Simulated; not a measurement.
# SbH2+ (triplet): one geometry, many settings at scale of all distances = 2.432

What do other methods and options give for SbH2+ (triplet) at this geometry, and how long do they take?

The runs use an electronic-structure code, Gaussian basis; the settings change from run to run.

23 further runs of the same task are left out: 19 that didn't finish, 4 set aside as unsound or not needed.

## 1. The geometry

The geometry derives from a PBE0/def2-TZVP stationary point (not a proven minimum). All distances are scaled together. No spin-orbit coupling is included. Elements past krypton take def2 core potentials.

3 atoms, charge 1, spin multiplicity 3.

Atoms are counted from 1 here; the program's logs count them from 0.

No contacts short enough for the rule that draws bonds.

## 2. MP2 on UHF/def2-SVP

Contents of in.yaml:

```yaml
crystal:
  periodic: [false, false, false]
  atoms:
    - {symbol: Sb, position_ang: [0.000000, -0.033168, 0.000000]}
    - {symbol: H, position_ang: [0.000000, 2.003338, -3.572129]}
    - {symbol: H, position_ang: [0.000000, 2.003338, 3.572129]}
basis:
  gaussian: {orbitals: def2-SVP}
total_charge: 1
magnetization: {spin_polarized: true, initial_magnetization: 2}
correlation: {method: mp2, electrons: all}
```

The run is started by

```
$ dft run in.yaml --threads 1 --pin off --events-out ev --progress --plain --max-ram 2393MiB
```

The log of the run:

```text
Functional definition: HF
  name "HF"
  cite "Fock, Z. Phys. 61, 126 (1930) doi:10.1007/BF01340294"
  parent pbe
  exchange = exact_x
  correlation = 0
438 factors; integrals over basis functions are off by at most 2.5e-4 eV
mean field evaluation 1: about -6519.4801 eV, gradient 1.3e1 eV
mean field evaluation 2: about -6519.4842 eV, gradient 1.3e1 eV
mean field evaluation 4: about -6524.2633 eV, gradient 6.7e0 eV
mean field evaluation 8: about -6525.5604 eV, gradient 7.3e0 eV
mean field evaluation 16: about -6529.1109 eV, gradient 1.3e-6 eV
mean field evaluation 32: about -6529.1122 eV, gradient 1.6e-1 eV
mean field evaluation 64: about -6529.5568 eV, gradient 4.8e-5 eV
mean field evaluation 96: about -6522.8580 eV, gradient 5.8e0 eV
mean field evaluation 128: about -6529.0870 eV, gradient 3.0e-2 eV
mean field evaluation 160: about -6529.0829 eV, gradient 7.8e-1 eV
mean field evaluation 192: about -6529.0871 eV, gradient 1.0e-1 eV
mean field evaluation 224: about -6526.4955 eV, gradient 1.3e1 eV
mean field evaluation 256: about -6529.5494 eV, gradient 8.0e-2 eV
mean field evaluation 288: about -6529.5416 eV, gradient 2.8e-2 eV
mean field evaluation 320: about -6529.5386 eV, gradient 5.9e-6 eV
mean field evaluation 352: about -6523.2571 eV, gradient 5.7e0 eV
mean field evaluation 384: about -6522.8376 eV, gradient 2.9e-1 eV
mean field evaluation 416: about -6529.0871 eV, gradient 7.2e-4 eV
mean field evaluation 448: about -6522.9739 eV, gradient 8.4e-6 eV
mean field -6529.55682660 eV, -239.9567874849 hartree, gradient 1.6e-8 eV, S^2 3.005748; 24 other end points of the search recorded, 0 dependent functions left out
reference -6529.55682660 eV, -239.9567874849 hartree; 13, 11 occupied and 23, 25 virtual orbitals, 438 factors
second order -1.82416659 eV of doubles, -0.00000000 eV of singles
Total energy: -6531.38099319 eV, -240.0238243706 hartree
```

Run time: 13 s. Hardware: 1 thread of Intel Xeon at 2.50GHz, shared host.

From the report: ⟨S²⟩ of the determinant 3.006 (pure triplet: 2.00). The determinant is far from a pure spin state, so its energy mixes those of several spin states (harmless only where they are near-degenerate, as at dissociation).

## 3. CCSD on ROHF/def2-SVP

Changes to in.yaml since step 2:

```diff
@@ -9,3 +9,4 @@
 total_charge: 1
-magnetization: {spin_polarized: true, initial_magnetization: 2}
-correlation: {method: mp2, electrons: all}
+magnetization: {spin_polarized: false, initial_magnetization: 2}
+correlation: {method: ccsd, electrons: all}
+output: {forces: true}
```

Same command.

The log of the run (excerpt; [...] marks lines left out):

```text
Functional definition: HF
  name "HF"
  cite "Fock, Z. Phys. 61, 126 (1930) doi:10.1007/BF01340294"
  parent pbe
[...]
438 factors; integrals over basis functions are off by at most 2.5e-4 eV
[...]
mean field -6527.71240110 eV, -239.8890060981 hartree, gradient 4.0e-10 eV, S^2 2.000000; 14 other end points of the search recorded, 0 dependent functions left out
[...]
determinant -6527.71240110 eV, -239.8890060981 hartree, with singles and doubles -6530.50213891 eV, -239.9915270715 hartree
determinant -6527.70253510 eV, -239.8886435292 hartree, with singles and doubles -6530.49634841 eV, -239.9913142745 hartree
determinant -6527.68467001 eV, -239.8879869992 hartree, with singles and doubles -6530.48612644 eV, -239.9909386240 hartree
determinant -6525.53155589 eV, -239.8088615150 hartree, with singles and doubles -6530.66452962 eV, -239.9974948200 hartree
[...]
determinant -6524.89548762 eV, -239.7854864369 hartree, with singles and doubles -6531.73608242 eV, -240.0368736591 hartree
unrestricted determinant -6529.55682660 eV, -239.9567874849 hartree, S^2 3.0057
reference -6525.51897686 eV, -239.8083992441 hartree; 13, 11 occupied and 23, 25 virtual orbitals, 438 factors
second order -4.09289417 eV of doubles, -0.06676768 eV of singles
cycle   1  -6.21306488 eV  change   -1.1e-6 eV  update   2.5e-6
[...]
cycle  18  -6.21305961 eV  change   -1.2e-6 eV  update   9.3e-7
WARN: these amplitudes may be one of several solutions (largest doubles amplitude 0.11, level shift 7.56 eV)
[...]
WARN: the results are in doubt because the forces break the atoms' symmetry
Total energy: -6531.73203647 eV, -240.0367249734 hartree
Atom 0 at     0.000000    -0.033168     0.000000 Å, force     0.000000    -0.013289     0.011596 eV/Å
Atom 1 at     0.000000     2.003338    -3.572129 Å, force    -0.000000     0.009950    -0.017360 eV/Å
Atom 2 at     0.000000     2.003338     3.572129 Å, force     0.000000     0.003339     0.005763 eV/Å
Dipole moment:     0.000000    -0.066553    -0.002667 e Å
In doubt: the forces break the atoms' symmetry
```

Wall time 94 s (1 thread of Intel Xeon at 2.50GHz, shared host).

From the report: correlation -6.2131 eV; T1 0.195; largest double amplitude 0.11. Mind the lines of doubt at the end of the log.

## 4. MRCISD+Q(6,7)/def2-SVP

Changes to in.yaml since step 3:

```diff
@@ -10,3 +10,2 @@
 magnetization: {spin_polarized: false, initial_magnetization: 2}
-correlation: {method: ccsd, electrons: all}
-output: {forces: true}
+correlation: {method: fic_mrcisd_q, electrons: outside_noble_gas, active_space: {window: {electrons: 6, orbitals: 7}}}
```

Launched as before.

The log of the run (excerpt; [...] marks lines left out):

```text
Functional definition: HF
  name "HF"
  cite "Fock, Z. Phys. 61, 126 (1930) doi:10.1007/BF01340294"
  parent pbe
[...]
438 factors; integrals over basis functions are off by at most 2.5e-4 eV
[...]
mean field -6527.71240110 eV, -239.8890060981 hartree, gradient 3.8e-6 eV, S^2 2.000000; 15 other end points of the search recorded, 0 dependent functions left out
reference -6527.71240110 eV, -239.8890060981 hartree; 13, 11 occupied and 23, 25 virtual orbitals, 438 factors
state -6529.99004251 eV, -239.9727078759 hartree
contracted CI cycle   1: correlation 0.00000000 eV, 0.0000000000 hartree, residual 5.45e0 eV
contracted CI cycle   2: correlation -0.88070016 eV, -0.0323651338 hartree, residual 1.14e0 eV
contracted CI cycle   3: correlation -0.90643310 eV, -0.0333108019 hartree, residual 2.09e-1 eV
contracted CI cycle   4: correlation -0.90712466 eV, -0.0333362163 hartree, residual 4.05e-2 eV
contracted CI cycle   5: correlation -0.90715216 eV, -0.0333372270 hartree, residual 8.52e-3 eV
contracted CI cycle   6: correlation -0.90715373 eV, -0.0333372848 hartree, residual 1.85e-3 eV
contracted CI cycle   7: correlation -0.90715379 eV, -0.0333372868 hartree, residual 4.72e-4 eV
state -6529.99004251 eV, -239.9727078759 hartree; corrected -6530.92514158 eV, -240.0070721331 hartree
Total energy: -6530.92514158 eV, -240.0070721331 hartree
```

Run time: 1.8 min. Hardware: 1 thread of Intel Xeon at 2.50GHz, shared host.

From the report: 1,225 determinants; active occupations 1.96, 1.09, 1.00, 1.00, 0.90, 0.03, 0.01.

## 5. CCSDT(Q)/B on ROHF/def2-SVP

Changes to in.yaml since step 4:

```diff
@@ -10,2 +10,3 @@
 magnetization: {spin_polarized: false, initial_magnetization: 2}
-correlation: {method: fic_mrcisd_q, electrons: outside_noble_gas, active_space: {window: {electrons: 6, orbitals: 7}}}
+correlation: {method: ccsdt_q_b, electrons: outside_noble_gas}
+scf: {lower_state_search: off}
```

Launched as before.

The log of the run (excerpt; [...] marks lines left out):

```text
Functional definition: HF
  name "HF"
  cite "Fock, Z. Phys. 61, 126 (1930) doi:10.1007/BF01340294"
  parent pbe
[...]
703 factors; integrals over basis functions are off by at most 5.9e-8 eV
[...]
mean field -6527.68467999 eV, -239.8879873660 hartree, gradient 2.9e-6 eV, S^2 2.000000; 0 other end points of the search recorded, 0 dependent functions left out
9 core orbitals not correlated: weight in the atoms' cores, before any rotation towards them, 1.000 or more for the frozen orbitals, at most 0.000 for the correlated occupied ones
reference -6527.68467999 eV, -239.8879873660 hartree; 4, 2 occupied and 23, 25 virtual orbitals, 703 factors
second order -1.22671897 eV of doubles, -0.00023418 eV of singles
cycle   1  -1.56333141 eV  change   -3.4e-1 eV  update   6.9e-2
[...]
cycle   7  -2.04774096 eV  change    8.8e-8 eV  update   1.0e-7
perturbative correction -0.03627144 eV, -0.0013329509 hartree
Total energy: -6529.76869239 eV, -239.9645734091 hartree
Checks for a lower state left out: stability, starts, cluster_reference, orbital_swaps, neighbouring_geometries, increment
```

It took 34 s on 1 thread of Intel Xeon at 2.50GHz, shared host.

From the report: correlation -2.0840 eV; T1 0.006; largest double amplitude 0.48.

## 6. All runs side by side

Where basis and cores are those of an earlier FCI/def2-SVP run (-6530.9158 eV), and the state is the same kind, the miss against it is given. † marks a result that the program doubts.

| level | correlated | functions | energy (eV) | from FCI (meV) | time |
| --- | --- | --- | --- | --- | --- |
| MP2 on UHF/def2-SVP | all | 36 | -6531.3810 |  | 13 s |
| CCSD on ROHF/def2-SVP † | all | 36 | -6531.7320 |  | 94 s |
| MRCISD+Q(6,7)/def2-SVP | outside noble gas | 36 | -6530.9251 | -9.4 | 1.8 min |
| CCSDT(Q)/B on ROHF/def2-SVP | outside noble gas | 36 | -6529.7687 | 1147.1 | 34 s |

## 7. Summary of results

```
quantity                            value
    runs                                4
quickest        MP2 on UHF/def2-SVP, 13 s
 slowest  MRCISD+Q(6,7)/def2-SVP, 1.8 min
```

**Reading.** Total energies in different bases, with other cores or another treatment of relativity can't be set against each other. MRCISD+Q(6,7)/def2-SVP took 8 times as long as MP2 on UHF/def2-SVP; the jobs differ in more than the method. Among the correlated runs with a miss given, it spans -9 to +1147 meV.
